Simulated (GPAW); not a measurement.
Write an ASE script for GPAW 26.7.0 that does the following.

| Quantity | Value |
| --- | --- |
| Task | single point |
| Functional | TB-mBJ |
| Potentials or basis | GPAW PAW data sets for LDA (gpaw-data 1.2.1) |
| Cutoff | 600 eV |
| Basis | pw |
| k mesh | 6 × 6 × 6 |
| Occupations | fermi-dirac, width 0.05 eV |
| Spin | no spin polarisation |
| Maxiter | 150 |

CdHgSe2:

```xyz
4
Lattice="2.1813 1.2594 7.1166 -2.1813 1.2594 7.1166 0.0000 -2.5187 7.1166" Properties=species:S:1:pos:R:3 pbc="T T T"
Hg    0.0000    0.0000    0.0030
Cd    0.0000    0.0000   10.6679
Se    0.0000    0.0000   13.3308
Se    0.0000    0.0000    2.6857
```

The cell comes from a database or a generator and needn't be the stable form of this composition.

The input as run:

run.py

```python
from ase import Atoms
from ase.dft.bandgap import bandgap
from ase.io import write
from gpaw import GPAW, PW

atoms = Atoms(['Hg', 'Cd', 'Se', 'Se'],
              cell=[[2.1813012718, 1.2593748765, 7.1166316722],
                    [-2.1813012718, 1.2593748765, 7.1166316722],
                    [0.0, -2.5187497529, 7.1166316722]],
              scaled_positions=[[0.00014027, 0.00014027, 0.00014027],
                                [0.4996678, 0.4996678, 0.4996678],
                                [0.62439683, 0.62439683, 0.62439683],
                                [0.1257951, 0.1257951, 0.1257951]],
              pbc=True)

calc = GPAW(mode=PW(600),
            xc='TB09',
            kpts={'size': (6, 6, 6), 'gamma': True},
            occupations={'name': 'fermi-dirac', 'width': 0.05},
            nbands=31,
            convergence={'density': 1e-05, 'energy': 1e-05},
            eigensolver='cg',
            maxiter=150,
            txt='gpaw.txt')
atoms.calc = calc
energy = atoms.get_potential_energy()
calc.write('gs.gpw')
write('result.traj', atoms)
print('Fermi level:', round(calc.get_fermi_level(), 4), 'eV')
print(f'Gap: {bandgap(calc)[0]:.4f} eV, direct: {bandgap(calc, direct=True)[0]:.4f} eV')
```

Potentials or basis: GPAW PAW data sets for LDA (gpaw-data 1.2.1), pw.

Launch:

```sh
$ OMP_NUM_THREADS=1 python run.py
```

Results of the run:

```json
{"Band gap on the k mesh": "0.81 eV, direct"}
```

Caveat: a model potential gives levels but no total energy; spin-orbit coupling is left out, which moves the levels of the heavy elements.

Run time: 6.8 min on 1 thread of Arm Neoverse V2 (shared host), peak memory 0.65 GiB.
